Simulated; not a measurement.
# BSiGeH (triplet): inputs that go wrong at a displaced geometry (v1)

2 inputs are run for BSiGeH (triplet) as typed; the log has to tell whether the result can be used and what must change.

The runs use an electronic-structure code, Gaussian basis; the settings change from run to run.

21 further runs of the same task are left out: 9 that didn't finish, 12 set aside as unsound or not needed.

### Step 1. The system

The geometry is a PBE0/def2-TZVP stationary point (not a proven minimum) with its atoms shifted at random (size 0.040 Å). No spin-orbit coupling is included. The filled d shell of Ge may be among the frozen orbitals whatever the setting's name suggests; the logs give the count.

4 atoms, charge 0, spin multiplicity 3.

Atoms are counted from 1 here; the program's logs count them from 0.

Bond lengths: B1–Si2 1.924 Å, B1–Ge3 2.022 Å, Si2–Ge3 2.576 Å, Si2–H4 1.646 Å, Ge3–H4 1.838 Å. Angles: Si2–B1–Ge3 81.5°, B1–Si2–Ge3 50.9°, B1–Si2–H4 96.1°, Ge3–Si2–H4 45.3°, B1–Ge3–Si2 47.6°, B1–Ge3–H4 87.1°, Si2–Ge3–H4 39.5°, Si2–H4–Ge3 95.2°.

### Step 2. Attempt 1

The input, in.yaml:

```yaml
crystal:
  periodic: [false, false, false]
  atoms:
    - {symbol: B, position_ang: [-0.029714, 1.308461, 0.686526]}
    - {symbol: Si, position_ang: [-0.030547, -0.280448, 1.772366]}
    - {symbol: Ge, position_ang: [0.017417, -0.067604, -0.794661]}
    - {symbol: H, position_ang: [-0.085360, -1.347776, 0.520205]}
basis:
  gaussian: {orbitals: cc-pVDZ}
correlation: {active_space: {window: {electrons: 4, orbitals: 4}}}
accuracy: high
magnetization: {spin_polarized: true, initial_magnetization: 2}
```

Command:

```console
$ dft run in.yaml --threads 1 --pin off --events-out ev --progress --plain --max-ram 2393MiB
```

The program printed:

```text
Error: invalid value for `correlation.active_space`: it starts from restricted Hartree–Fock orbitals; set hamiltonian.xc: hf without magnetization.spin_polarized
```

Wall time 0.03 s (1 thread of Arm Neoverse V2, shared host).

What is wrong: The run was refused. An active space is asked on unrestricted orbitals. Cure: drop spin_polarized: true.

### Step 3. Attempt 2

The input, in.yaml:

```yaml
crystal:
  periodic: [false, false, false]
  atoms:
    - {symbol: B, position_ang: [-0.029714, 1.308461, 0.686526]}
    - {symbol: Si, position_ang: [-0.030547, -0.280448, 1.772366]}
    - {symbol: Ge, position_ang: [0.017417, -0.067604, -0.794661]}
    - {symbol: H, position_ang: [-0.085360, -1.347776, 0.520205]}
basis:
  gaussian: {orbitals: 6-31G}
magnetization: {spin_polarized: false, initial_magnetization: 2}
correlation: {active_space: {ras: {orbitals: [5, 2, 26], electrons: 9, max_holes: 2, max_particles: 2}, fixed_orbitals: true}}
scf: {lower_state_search: off}
```

Launched as before.

The program printed:

```text
Functional definition: HF
  name "HF"
  cite "Fock, Z. Phys. 61, 126 (1930) doi:10.1007/BF01340294"
  parent pbe
  exchange = exact_x
  correlation = 0
these checks for a lower state are left out or cut short: stability, starts, cluster_reference, orbital_swaps, neighbouring_geometries, increment
548 factors; integrals over basis functions are off by at most 3.2e-4 eV
mean field evaluation 1: about -65006.5342 eV, gradient 8.3e0 eV
mean field evaluation 2: about -65006.6093 eV, gradient 8.4e0 eV
mean field evaluation 4: about -65007.8584 eV, gradient 2.5e0 eV
mean field evaluation 8: about -65007.9341 eV, gradient 3.0e-1 eV
mean field -65007.93666041 eV, -2388.9976083081 hartree, gradient 1.7e-6 eV, S^2 2.000000; 0 other end points of the search recorded, 0 dependent functions left out
reference -65007.93666041 eV, -2388.9976083081 hartree; 27, 25 occupied and 26, 28 virtual orbitals, 548 factors
Error: 9 electrons in 33 orbitals form no window around the highest filled level of the reference
```

Run time: 0.63 s. Hardware: 1 thread of Arm Neoverse V2, shared host.

What is wrong: The run stopped with an error. The electron count of the restricted space is wrong. Cure: count the correlated electrons again.

### Step 4. Summary

```tsv
attempt	level	ended	cause	time
1	CASSCF(4,4)/cc-pVDZ	refused	an active space is asked on unrestricted orbitals	0.03 s
2	CISD/6-31G	stopped by an error	the electron count of the restricted space is wrong	0.63 s
```

1 refused, 1 stopped by an error.
